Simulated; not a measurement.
Cr3Ni:

```
Ni Cr
1.0
    -1.79495    1.79495    3.57695
     1.79495   -1.79495    3.57695
     1.79495    1.79495   -3.57695
Ni Cr
1 3
Cartesian
  0.0000 0.0000 0.0000
  1.7949 0.0000 1.7885
  0.0000 1.7949 1.7885
  0.0000 0.0000 3.5770
```

The cell comes from a database or a generator and needn't be the stable form of this composition.

- Program: an electronic-structure code
- Task: single point
- Functional: PBE
- Potentials or basis: built-in PAW
- Cutoff: 420 eV (not typed: the program's choice for these potentials)
- k mesh: 10 × 10 × 10
- Occupations: fermi-dirac, width 0.05 eV
- Spin: collinear spin, ferromagnetic start
- Starting moments: [1.0, 3.0, 3.0, 3.0] μB

On this cell: pressure -0.7 GPa; largest force under 0.003 eV/Å; net moment 0.70 μB per cell; site moments Ni +0.13; Cr -0.10, +0.73 μB; band gap on the k mesh none (metal or under the smearing width).

The same run follows on a disturbed copy (atoms moved at random, drawn with an rms of 0.05 Å):

```
Ni Cr
1.0
    -1.79495    1.79495    3.57695
     1.79495   -1.79495    3.57695
     1.79495    1.79495   -3.57695
Ni Cr
1 3
Direct
  0.99311 0.00086 0.99463
  0.26121 0.74267 0.50971
  0.75282 0.23730 0.48579
  0.51845 0.50404 0.01458
```

Question: What does the disturbed cell give?

Answer: The energy (extrapolated to zero smearing) moves by +10.6 meV/atom; pressure -0.2 GPa; largest force 0.604 eV/Å; net moment 0.68 μB per cell; site moments Ni +0.13; Cr -0.11, -0.09, +0.70 μB; band gap on the k mesh none (metal or under the smearing width).

Forces on the atoms (eV/Å):
```
Ni  -0.158  0.527  0.024
Cr  -0.051 -0.255  0.261
Cr   0.371  0.244 -0.017
Cr  -0.162 -0.517 -0.268
```

Stress tensor (GPa, compression positive):
```
 0.33 -0.09 -0.41
-0.09 -1.40  0.57
-0.41  0.57  0.39
```

Caveats: the starting moments weren't kept.

Of two timed runs behind this (PBE single point; inputs of 4 atoms), the shorter took 22 s of wall time and the longer 4.1 min, on 2 threads of Arm Neoverse V2. Launch command: `dft run input.yaml --threads 2 --pin off --max-ram 5120MiB --backend cpu --events-out ev --progress --plain --runs-dir out`. The hosts were shared, and the program was a development build.
